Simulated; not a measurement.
# LaSi3Rh: elastic constants, part 4 of 4

Aim: for LaSi3Rh, relax the cell, tighten the relaxation for response calculations and get the elastic tensor.

DFT r2SCAN, scalar-relativistic, plane waves, PAW.

## 5. Elastic constants, atoms relaxed

The input, input.yaml:

```yaml
crystal:
  lattice:
    - [-2.137264444, 2.137264444, 4.9295418632]
    - [2.137264444, -2.137264444, 4.9295418632]
    - [2.137264444, 2.137264444, -4.9295418632]
  atoms:
    - { symbol: La, position: [0.9999297194, 0.9999297194, 0.0] }
    - { symbol: Si, position: [0.4114994391, 0.4114994391, 0.0] }
    - { symbol: Si, position: [0.2619351566, 0.7619351566, 0.5] }
    - { symbol: Si, position: [0.7619351566, 0.2619351566, 0.5] }
    - { symbol: Rh, position: [0.6546995182, 0.6546995182, 0.0] }
basis:
  ecutwfc: 500
kpoints:
  mp_grid: { grid: [12, 12, 12] }
hamiltonian:
  xc: r2scan
scf:
  occupations: { method: fermi_dirac, width: 0.15 }
output:
  forces: true
  stress: true
  eigenvalues: true
elastic:
  mode: relaxed_ion
  amplitude: 0.005
  stencil: two_point
```

The run is started by

```
$ dft run input.yaml --threads 4 --pin off --max-ram 10240MiB --backend cpu --events-out ev --progress --plain --runs-dir out
```

What it wrote:

```text
Warning: RAYON_NUM_THREADS=4 ignored (pool sized by the plan → 4); use --threads N
band count auto-derived: 28 (N_el = 40.0; filled up to band 20; 25 by the electrons, moments and atoms)
Engine: dft, x86_64-unknown-linux-gnu
Pseudopotentials: kind: paw
Pseudopotential: La, paw, valence charge 11, recommended cutoff 500 eV (meta_gga), La.paw
Pseudopotential: Si, paw, valence charge 4, recommended cutoff 500 eV (meta_gga), Si.paw
Pseudopotential: Rh, paw, valence charge 17, recommended cutoff 500 eV (meta_gga), Rh.paw
Functional definition: r2SCAN
  parameter k0 = 0.174
  parameter k1 = 0.065
  parameter a1 = 4.9479
  exchange = r2scan_x(k0 = k0, k1 = k1, a1 = a1)
  correlation = r2scan_c
Crystal: 5 atoms, lattice volume = 90.071 Å³
Basis set: ecut = 500 eV, 2273 PW (Γ), exchange–correlation on 180×180×180 points (64 copies of the dense FFT grid, shifted against one another)
Bands: 28, of which v1, the nominal top of the filled ones, is band 20 counted from 1 (19 counted from 0)
Symmetry: 8 space group operations
Space group: I4mm (ITA 107), of the structure as read, at distance tolerance 4.5e-5 Å
k-points: 163 of 1728 (time reversal used)
Non-local potential: La, projectors of the file, l = 0: 3, l = 1: 2, l = 2: 2, l = 3: 3
Non-local potential: Si, projectors of the file, l = 0: 2, l = 1: 2, l = 2: 2
Non-local potential: Rh, projectors of the file, l = 0: 3, l = 1: 2, l = 2: 2, l = 3: 1
PAW form: soft (Blöchl's): semilocal exchange-correlation on the pseudo side does not see the compensation charge
PAW frozen core: La, regenerated for the run's functional (the file was generated under x = pbe(κ = 0.804, μ = 0.2195149727645171), c = pbe(β = 0.06672455060314922))
PAW frozen core: Si, regenerated for the run's functional (the file was generated under x = pbe(κ = 0.804, μ = 0.2195149727645171), c = pbe(β = 0.06672455060314922))
PAW frozen core: Rh, regenerated for the run's functional (the file was generated under x = pbe(κ = 0.804, μ = 0.2195149727645171), c = pbe(β = 0.06672455060314922))
PAW one-centre angular grid: La, 974 points (default); XC on 160 Gauss nodes
PAW one-centre angular grid: Si, 302 points (default); XC on 160 Gauss nodes
PAW one-centre angular grid: Rh, 590 points (default); XC on 160 Gauss nodes
Initial density: superposition of atomic densities (neutral atoms: chi_scale 0, normalization atom), corrected by the library's trained network
Initial wavefunctions: pseudopotential atomic-orbital guess
Functional: x = r2scan, c = r2scan; τ floored in thin density (d = 2e-4 eV/Å³)
SCF iter   1: F=—  HF=-14601.452263 eV  |F-HF|=—  |Δ(HF+E_count)|=         —  Δρ=9.02e-3  dr2=1.43e-1  dr2_τ=4.04e-2  ethr=1.77e-3  ⟨swp⟩=5.2  Hψ=20497  notcnv=0
preconditioner: auto → Kerker (q_TF=auto, 2.383 Å⁻¹)  [metal: Δε(μ)=0.007 eV  Ē_g=9.498 eV  σ=0.150 eV  W_gap=0.01  n_scr=14 (ndim 8)  ℏωp=21.4 eV  f_vac=0.000  D(μ)=1.58/eV (n_scr^D=10)]
SCF iter   2: F=—  HF=-14601.532607 eV  |F-HF|=—  |Δ(HF+E_count)|=   8.03e-2  Δρ=5.65e-3  dr2=2.86e-2  dr2_τ=4.09e-3  ethr=3.58e-4  ⟨swp⟩=2.1  Hψ=9607  notcnv=0
SCF iter   3: F=—  HF=-14601.530919 eV  |F-HF|=—  |Δ(HF+E_count)|=   1.69e-3  Δρ=2.56e-3  dr2=1.10e-2  dr2_τ=1.92e-4  ethr=7.16e-5  ⟨swp⟩=3.0  Hψ=8886  notcnv=0
SCF iter   4: F=—  HF=-14601.530182 eV  |F-HF|=—  |Δ(HF+E_count)|=   7.37e-4  Δρ=6.82e-4  dr2=4.38e-4  dr2_τ=2.23e-5  ethr=2.76e-5  ⟨swp⟩=2.0  Hψ=7684  notcnv=0
SCF iter   5: F=—  HF=-14601.530286 eV  |F-HF|=—  |Δ(HF+E_count)|=   1.04e-4  Δρ=2.23e-4  dr2=9.81e-5  dr2_τ=2.53e-6  ethr=1.10e-6  ⟨swp⟩=2.1  Hψ=7548  notcnv=0
SCF iter   6: F=—  HF=-14601.530294 eV  |F-HF|=—  |Δ(HF+E_count)|=   8.42e-6  Δρ=5.80e-5  dr2=4.10e-6  dr2_τ=1.61e-7  ethr=2.45e-7  ⟨swp⟩=2.0  Hψ=7084  notcnv=0
SCF iter   7: F=—  HF=-14601.530283 eV  |F-HF|=—  |Δ(HF+E_count)|=   1.09e-5  Δρ=1.87e-5  dr2=6.14e-7  dr2_τ=1.61e-8  ethr=1.02e-8  ⟨swp⟩=2.1  Hψ=6965  notcnv=0
SCF iter   8: F=—  HF=-14601.530283 eV  |F-HF|=—  |Δ(HF+E_count)|=   2.68e-8  Δρ=5.11e-6  dr2=5.92e-8  dr2_τ=5.62e-10  ethr=1.53e-9  ⟨swp⟩=2.9  Hψ=7224  notcnv=0
SCF iter   9: F=—  HF=-14601.530283 eV  |F-HF|=—  |Δ(HF+E_count)|=  7.22e-10  Δρ=1.53e-6  dr2=4.94e-9  dr2_τ=1.05e-10  ethr=1.48e-10  ⟨swp⟩=2.1  Hψ=7044  notcnv=0
SCF iter  10: F=—  HF=-14601.530283 eV  |F-HF|=—  |Δ(HF+E_count)|=  6.37e-11  Δρ=3.11e-7  dr2=1.00e-10  dr2_τ=4.82e-12  ethr=1.23e-11  ⟨swp⟩=2.0  Hψ=7152  notcnv=0
SCF iter  11: F=—  HF=-14601.530283 eV  |F-HF|=—  |Δ(HF+E_count)|=    0.00e0  Δρ=1.14e-7  dr2=6.42e-12  dr2_τ=7.96e-13  ethr=2.51e-13 (applied; sched 1.00e-12)  ⟨swp⟩=2.0  Hψ=7386  notcnv=0
SCF iter  12: F=—  HF=-14601.530283 eV  |F-HF|=—  |Δ(HF+E_count)|=  1.82e-12  Δρ=5.08e-8  dr2=1.01e-12  dr2_τ=2.40e-13  ethr=1.61e-14 (applied; sched 1.00e-12)  ⟨swp⟩=2.0  Hψ=7671  notcnv=0
SCF iter  13: F=—  HF=-14601.530283 eV  |F-HF|=—  |Δ(HF+E_count)|=    0.00e0  Δρ=1.25e-8  dr2=1.16e-13  dr2_τ=3.72e-15  ethr=2.54e-15 (applied; sched 1.00e-12)  ⟨swp⟩=2.5  Hψ=7810  notcnv=0
SCF iter  14: F=-14601.530283 eV  HF=-14601.530283 eV  |F-HF|=7.28e-12  |Δ(HF+E_count)|=  3.64e-12  Δρ=1.70e-9  dr2=3.91e-15  dr2_τ=2.19e-16  ethr=1.00e-12  ⟨swp⟩=4.4  Hψ=14600  notcnv=0
SCF 1 converged in 14 iterations: F = -14601.530283 eV  dr2 = 3.91e-15
relax step   1: F+E_penalty+E_count = -14601.53028321 eV  Δ(F+E_penalty+E_count) = +0.000e0 eV  max|allowed force component| = 8.226e-4 eV/Å  Δτ_max = 0.0000 Å  (14 SCF iters, accepted)
[... from here on, the SCF cycles and remarks between the steps are left out ...]
relax step   2: F+E_penalty+E_count = -14601.53028323 eV  Δ(F+E_penalty+E_count) = -2.510e-8 eV  max|allowed force component| = 2.677e-4 eV/Å  Δτ_max = 0.0000 Å  (10 SCF iters, accepted)
relax step   3: F+E_penalty+E_count = -14601.53028324 eV  Δ(F+E_penalty+E_count) = -4.953e-9 eV  max|allowed force component| = 5.323e-5 eV/Å  Δτ_max = 0.0000 Å  (7 SCF iters, accepted)
relax step   4: F+E_penalty+E_count = -14601.53028324 eV  Δ(F+E_penalty+E_count) = -3.274e-10 eV  max|allowed force component| = 3.193e-6 eV/Å  Δτ_max = 0.0000 Å  (6 SCF iters, accepted)
relax step   1: F+E_penalty+E_count = -14601.52873722 eV  Δ(F+E_penalty+E_count) = +0.000e0 eV  max|allowed force component| = 3.849e-2 eV/Å  Δτ_max = 0.0000 Å  (13 SCF iters, accepted)
relax step   2: F+E_penalty+E_count = -14601.52883202 eV  Δ(F+E_penalty+E_count) = -9.480e-5 eV  max|allowed force component| = 2.378e-3 eV/Å  Δτ_max = 0.0028 Å  (10 SCF iters, accepted)
relax step   3: F+E_penalty+E_count = -14601.52883280 eV  Δ(F+E_penalty+E_count) = -7.791e-7 eV  max|allowed force component| = 1.341e-4 eV/Å  Δτ_max = 0.0002 Å  (9 SCF iters, accepted)
relax step   4: F+E_penalty+E_count = -14601.52883280 eV  Δ(F+E_penalty+E_count) = -2.055e-9 eV  max|allowed force component| = 1.717e-6 eV/Å  Δτ_max = 0.0000 Å  (7 SCF iters, accepted)
relax step   1: F+E_penalty+E_count = -14601.52879091 eV  Δ(F+E_penalty+E_count) = +0.000e0 eV  max|allowed force component| = 3.645e-2 eV/Å  Δτ_max = 0.0000 Å  (13 SCF iters, accepted)
relax step   2: F+E_penalty+E_count = -14601.52887658 eV  Δ(F+E_penalty+E_count) = -8.567e-5 eV  max|allowed force component| = 1.364e-3 eV/Å  Δτ_max = 0.0028 Å  (10 SCF iters, accepted)
relax step   3: F+E_penalty+E_count = -14601.52887669 eV  Δ(F+E_penalty+E_count) = -1.076e-7 eV  max|allowed force component| = 1.977e-5 eV/Å  Δτ_max = 0.0001 Å  (8 SCF iters, accepted)
relax step   1: F+E_penalty+E_count = -14601.52858831 eV  Δ(F+E_penalty+E_count) = +0.000e0 eV  max|allowed force component| = 4.339e-2 eV/Å  Δτ_max = 0.0000 Å  (13 SCF iters, accepted)
relax step   2: F+E_penalty+E_count = -14601.52876177 eV  Δ(F+E_penalty+E_count) = -1.735e-4 eV  max|allowed force component| = 4.944e-3 eV/Å  Δτ_max = 0.0043 Å  (11 SCF iters, accepted)
relax step   3: F+E_penalty+E_count = -14601.52876384 eV  Δ(F+E_penalty+E_count) = -2.069e-6 eV  max|allowed force component| = 9.098e-5 eV/Å  Δτ_max = 0.0004 Å  (10 SCF iters, accepted)
relax step   4: F+E_penalty+E_count = -14601.52876384 eV  Δ(F+E_penalty+E_count) = -5.839e-10 eV  max|allowed force component| = 1.756e-6 eV/Å  Δτ_max = 0.0000 Å  (6 SCF iters, accepted)
relax step   1: F+E_penalty+E_count = -14601.52860741 eV  Δ(F+E_penalty+E_count) = +0.000e0 eV  max|allowed force component| = 3.903e-2 eV/Å  Δτ_max = 0.0000 Å  (13 SCF iters, accepted)
relax step   2: F+E_penalty+E_count = -14601.52876573 eV  Δ(F+E_penalty+E_count) = -1.583e-4 eV  max|allowed force component| = 2.119e-3 eV/Å  Δτ_max = 0.0044 Å  (11 SCF iters, accepted)
relax step   3: F+E_penalty+E_count = -14601.52876610 eV  Δ(F+E_penalty+E_count) = -3.705e-7 eV  max|allowed force component| = 1.232e-5 eV/Å  Δτ_max = 0.0003 Å  (9 SCF iters, accepted)
relax step   1: F+E_penalty+E_count = -14601.52968708 eV  Δ(F+E_penalty+E_count) = +0.000e0 eV  max|allowed force component| = 4.348e-2 eV/Å  Δτ_max = 0.0000 Å  (12 SCF iters, accepted)
relax step   2: F+E_penalty+E_count = -14601.52976653 eV  Δ(F+E_penalty+E_count) = -7.945e-5 eV  max|allowed force component| = 7.005e-3 eV/Å  Δτ_max = 0.0027 Å  (11 SCF iters, accepted)
relax step   3: F+E_penalty+E_count = -14601.52977334 eV  Δ(F+E_penalty+E_count) = -6.813e-6 eV  max|allowed force component| = 4.744e-3 eV/Å  Δτ_max = 0.0009 Å  (10 SCF iters, accepted)
relax step   4: F+E_penalty+E_count = -14601.52977768 eV  Δ(F+E_penalty+E_count) = -4.334e-6 eV  max|allowed force component| = 1.209e-3 eV/Å  Δτ_max = 0.0013 Å  (9 SCF iters, accepted)
relax step   5: F+E_penalty+E_count = -14601.52977782 eV  Δ(F+E_penalty+E_count) = -1.452e-7 eV  max|allowed force component| = 6.175e-5 eV/Å  Δτ_max = 0.0002 Å  (8 SCF iters, accepted)
relax step   6: F+E_penalty+E_count = -14601.52977782 eV  Δ(F+E_penalty+E_count) = -5.730e-10 eV  max|allowed force component| = 1.111e-5 eV/Å  Δτ_max = 0.0000 Å  (6 SCF iters, accepted)
relax step   1: F+E_penalty+E_count = -14601.52968708 eV  Δ(F+E_penalty+E_count) = +0.000e0 eV  max|allowed force component| = 4.348e-2 eV/Å  Δτ_max = 0.0000 Å  (12 SCF iters, accepted)
relax step   2: F+E_penalty+E_count = -14601.52977758 eV  Δ(F+E_penalty+E_count) = -9.049e-5 eV  max|allowed force component| = 1.762e-3 eV/Å  Δτ_max = 0.0035 Å  (11 SCF iters, accepted)
relax step   3: F+E_penalty+E_count = -14601.52977775 eV  Δ(F+E_penalty+E_count) = -1.791e-7 eV  max|allowed force component| = 8.135e-4 eV/Å  Δτ_max = 0.0002 Å  (9 SCF iters, accepted)
relax step   4: F+E_penalty+E_count = -14601.52977782 eV  Δ(F+E_penalty+E_count) = -6.433e-8 eV  max|allowed force component| = 1.137e-4 eV/Å  Δτ_max = 0.0001 Å  (8 SCF iters, accepted)
relax step   5: F+E_penalty+E_count = -14601.52977782 eV  Δ(F+E_penalty+E_count) = -3.100e-9 eV  max|allowed force component| = 3.990e-6 eV/Å  Δτ_max = 0.0000 Å  (7 SCF iters, accepted)
relax step   1: F+E_penalty+E_count = -14601.52985930 eV  Δ(F+E_penalty+E_count) = +0.000e0 eV  max|allowed force component| = 3.587e-4 eV/Å  Δτ_max = 0.0000 Å  (11 SCF iters, accepted)
relax step   2: F+E_penalty+E_count = -14601.52985931 eV  Δ(F+E_penalty+E_count) = -7.309e-9 eV  max|allowed force component| = 2.306e-5 eV/Å  Δτ_max = 0.0000 Å  (7 SCF iters, accepted)
relax step   1: F+E_penalty+E_count = -14601.52985930 eV  Δ(F+E_penalty+E_count) = +0.000e0 eV  max|allowed force component| = 3.587e-4 eV/Å  Δτ_max = 0.0000 Å  (11 SCF iters, accepted)
relax step   2: F+E_penalty+E_count = -14601.52985931 eV  Δ(F+E_penalty+E_count) = -6.101e-9 eV  max|allowed force component| = 1.431e-4 eV/Å  Δτ_max = 0.0000 Å  (7 SCF iters, accepted)
relax step   3: F+E_penalty+E_count = -14601.52985931 eV  Δ(F+E_penalty+E_count) = -1.088e-9 eV  max|allowed force component| = 4.464e-5 eV/Å  Δτ_max = 0.0000 Å  (7 SCF iters, accepted)
iter 1 solved again at ethr=1.00e-12 eV; its pass at ethr=3.10e-3 eV (dr2=5.46e-14 eV) is discarded
SCF iter   1: F=—  HF=-14601.529859 eV  |F-HF|=—  |Δ(HF+E_count)|=         —  Δρ=4.81e-9  dr2=8.22e-15  dr2_τ=1.12e-15  ethr=1.00e-12  ⟨swp⟩=2.2  Hψ=40617  notcnv=0
SCF iter   2: F=-14601.529859 eV  HF=-14601.529859 eV  |F-HF|=3.64e-12  |Δ(HF+E_count)|=  1.82e-12  Δρ=2.48e-9  dr2=2.80e-15  dr2_τ=8.99e-17  ethr=1.00e-12  ⟨swp⟩=4.2  Hψ=25185  notcnv=0
SCF 44 converged in 2 iterations: F = -14601.529859 eV  dr2 = 2.80e-15
SCF converged after 2 iterations
Free energy (F): -14601.530283 eV
Harris-Foulkes:  -14601.530283 eV  (|F-HF|=0.00e0)
Internal energy: -14601.411643 eV  (E = F + TS)
E sigma→0 (E₀):  -14601.470963 eV
Entropy (-TS):   -0.118640 eV (-23.728 meV/atom)
Fermi energy:    12.987833 eV
--- Per-component energies (eV) ---
  E_band       = -208.184016
  E_kinetic    = 893.035965
  E_local      = -3070.077742  (includes V_loc(G=0)·N_el)
  E_nonlocal   = 521.138762
  E_hartree    = 1193.700963
  E_xc         = -507.802592
  E_vxc        = -631.205878  (∫ρ·V_xc dr)
  E_paw        = -10599.896010  (= ΣΔE_a)
  E_vpaw       = -344.740613  (= ΣTr[D̂ρ^β])
  E_aug_tail   = 0.000694  (compensation charges beyond the density's cutoff)
  E_vtau       = 36.262868  (kinetic-family band-sum trace: ∫τ·v_τ [+ j·A + Jᵃ·Aᵃ] dr)
  E_ewald      = -3030.980936
  E_core_change = -0.530746  (= ΣΔE_core)
  E_smearing   = -0.118640  (= −TS)
  E_closure    = 0.000000  (closes the sum)
  Σ components = -14601.530283   (vs F -14601.530283, Δ=0.00e0)
--- Forces (eV/Å), atoms counted from 1 ---
  atom   1  La     0.00000000    -0.00000000     0.00000260
  atom   2  Si    -0.00000000    -0.00000000     0.00000057
  atom   3  Si    -0.00000000    -0.00000000    -0.00000007
  atom   4  Si     0.00000000     0.00000000    -0.00000007
  atom   5  Rh    -0.00000000     0.00000000    -0.00000323
  max |Σ_I F_I| component: 1.98e-7 eV/Å
--- Stress (GPa, compression-positive) ---
        0.003060       0.000000      -0.000000
        0.000000       0.003060      -0.000000
       -0.000000      -0.000000      -0.003048
  P = ⅓ Tr σ = 0.0010 GPa (0.010 kbar)
--- Band table (eV; the first three rows and the last of 163) ---
  k-point 0: bands = ["-68.0088", "-35.1428", "-35.1428", "-35.1222", "-20.5500", "-4.1012", "-3.8359", "-3.8359", "0.7892", "6.2046", "6.3628", "7.7050", "7.7050", "9.2226", "9.6098", "9.8318", "10.3216", "11.1694", "11.1694", "13.2190", "13.2190", "14.3016", "14.5859", "15.4036", "15.5649", "15.5649", "15.8470", "15.9620"]
[... 3 lines left out ...]
--- Elastic constants: 4 strain directions × 2 members + reference (group order 8) ---
  dense FFT box of the reference and of every strained cell: 45×45×45
  strains applied: 11, 33, 23, 12; error gains: componentwise 1.00 (the most a stress slope's error grows in a printed constant), spectral 1.41 (1 for all six strains in a standard setting)
  reference relaxed by the batch: 4 steps; max|allowed force component| 8.23e-4 eV/Å at the deck's positions, 3.19e-6 at the last accepted step, 3.21e-6 by the solve of record
  largest displacement 4.3e-5 Å; the constants are those of the deck's cell at these positions:
  atoms:
    - { symbol: La, position: [0.9999294894946477, 0.9999294894946477, 2.4865256871758114e-34] }
    - { symbol: Si, position: [0.41149533754961004, 0.41149533754961004, -1.1804661019978485e-33] }
    - { symbol: Si, position: [0.2619351165909638, 0.761935116590964, 0.5000000000000001] }
    - { symbol: Si, position: [0.761935116590964, 0.2619351165909638, 0.5000000000000001] }
    - { symbol: Rh, position: [0.6547039296738141, 0.6547039296738141, 9.991158706794768e-34] }
  C = ∂σ_k/∂η_j (tension-positive GPa; Voigt order 11 22 33 23 13 12):
       203.311     72.039     82.388     -0.000      0.000     -0.000
        72.039    203.311     82.388      0.000      0.000     -0.000
        82.394     82.394    216.035      0.000      0.000     -0.000
         0.000      0.000     -0.000     72.038      0.000     -0.000
        -0.000     -0.000      0.000      0.000     72.038     -0.000
         0.000      0.000      0.000      0.000      0.000     60.495
  reference stress σ⁰ (GPa):     -0.003     -0.003      0.003      0.000      0.000     -0.000
  C* (energy form; C + prestress term) asymmetry max|C*_kj − C*_jk| = 1.214e-2 GPa — a small one proves nothing (zero by symmetry where the batch's group is 432, −43m or m−3m); a large one is finite-difference/SCF noise where every solve meets its electron count
  moduli (Voigt/Reuss/Hill, GPa): K = 121.81/121.50/121.65   G = 66.64/66.27/66.45   E = 168.65   ν = 0.269
  mechanically stable: yes (min eigenvalue of sym C = 60.50 GPa)
  the stresses are not corrected for the forces that the relaxations left standing (`elastic.f_tol`)
  strain η (Voigt 11):  stress-route row diagonal C_11 = 203.31 GPa, energy-path curvature d²(F+E_count+ΔE)/dδ²/Ω₀ = 203.33 GPa
         δ    σ_11 (GPa)             F (eV)   n_scf  n_hpsi   n_pw
    -5.000e-3      -1.0333      -14601.5288328       2   69859   2293   relax 4 steps, max|allowed force component| 1.72e-6 eV/Å
     5.000e-3       0.9998      -14601.5288767       2   69805   2314   relax 3 steps, max|allowed force component| 1.98e-5 eV/Å
  strain η (Voigt 33):  stress-route row diagonal C_33 = 216.03 GPa, energy-path curvature d²(F+E_count+ΔE)/dδ²/Ω₀ = 216.05 GPa
         δ    σ_33 (GPa)             F (eV)   n_scf  n_hpsi   n_pw
    -5.000e-3      -1.0885      -14601.5287638       2   40667   2293   relax 4 steps, max|allowed force component| 1.76e-6 eV/Å
     5.000e-3       1.0719      -14601.5287661       2   40709   2315   relax 3 steps, max|allowed force component| 1.23e-5 eV/Å
  strain η (Voigt 23):  stress-route row diagonal C_44 = 72.04 GPa, energy-path curvature d²(F+E_count+ΔE)/dδ²/Ω₀ = 72.05 GPa
         δ    σ_23 (GPa)             F (eV)   n_scf  n_hpsi   n_pw
    -5.000e-3      -0.3602      -14601.5297778       2  118380   2304   relax 6 steps, max|allowed force component| 1.11e-5 eV/Å
     5.000e-3       0.3602      -14601.5297778       2  118397   2304   relax 5 steps, max|allowed force component| 3.99e-6 eV/Å
  strain η (Voigt 12):  stress-route row diagonal C_66 = 60.50 GPa, energy-path curvature d²(F+E_count+ΔE)/dδ²/Ω₀ = 60.50 GPa
         δ    σ_12 (GPa)             F (eV)   n_scf  n_hpsi   n_pw
    -5.000e-3      -0.3025      -14601.5298593       2   69677   2307   relax 2 steps, max|allowed force component| 2.31e-5 eV/Å
     5.000e-3       0.3025      -14601.5298593       2   69748   2307   relax 3 steps, max|allowed force component| 4.46e-5 eV/Å
```

Wall time 15 min (4 threads of Intel Xeon Platinum 8488C (Sapphire Rapids), shared host); peak memory 1.9 GiB.

What follows for a polycrystal (Hill averages; density 6.011 g/cm³):

| quantity | value |
| --- | --- |
| bulk modulus B | 121.7 GPa |
| shear modulus G | 66.5 GPa |
| B/G | 1.83 |
| universal anisotropy index | 0.03 |
| sound speeds v_l, v_t | 5914, 3325 m/s |
| Debye temperature Θ | 420 K |

Young's modulus by Cartesian direction:

```csv
direction,E (GPa)
"(1, 0, 0)",162
"(0, 1, 0)",162
"(0, 0, 1)",167
"(1, 1, 0)",154
"(1, 0, 1)",178
"(0, 1, 1)",178
"(1, 1, 1)",171
```

## 6. Outcome

What follows sums up all 4 parts.

| quantity | value |
| --- | --- |
| relaxed cell (conventional) | a = 4.275 Å, b = 4.275 Å, c = 9.859 Å, α = 90.00°, β = 90.00°, γ = 90.00° |
| space group (0.01 Å) | I4mm (No. 107) |
| volume | 18.01 Å³/atom |
| C11, C12, C44 (relaxed-ion) | 203, 72, 72 GPa |
| C33, C13, C66 (relaxed-ion) | 216, 82, 60 GPa |
| B, G, E (Hill) (relaxed-ion) | 122, 66, 169 GPa |
| Poisson ratio (relaxed-ion) | 0.27 |
| Debye temperature | 420 K |

In words: Relaxation left the volume within 0.5 % of the start. Measured lattice constant a of LaSi3Rh: 4.2694 Å (300 K; powder; “Specific heat and \muSR study on the noncentrosymmetric superconductor LaRhSi3”, 2011, arxiv:1108.0193). This calculation gives 4.275 Å (+0.1 %). A measured lattice constant c of LaSi3Rh is 9.8357 Å (300 K; powder; “Specific heat and \muSR study on the noncentrosymmetric superconductor LaRhSi3”, 2011, arxiv:1108.0193); the calculated 9.859 Å misses it by +0.2 %. That is the cell relaxed with r2SCAN, without thermal expansion or zero-point motion. It is stable against strain: the least eigenvalue of C is 60 GPa. B/G = 1.83 lies over 1.75, which by Pugh's rule of thumb suggests ductile behaviour; Young's modulus ranges from about 154 to 178 GPa with direction. Measured Debye temperature of LaSi3Rh: 357 K (ceramic; “Specific heat and \muSR study on the noncentrosymmetric superconductor LaRhSi3”, 2011, arxiv:1108.0193). This calculation gives 420 K (+17.7 %). The runs treat La without spin-orbit coupling.
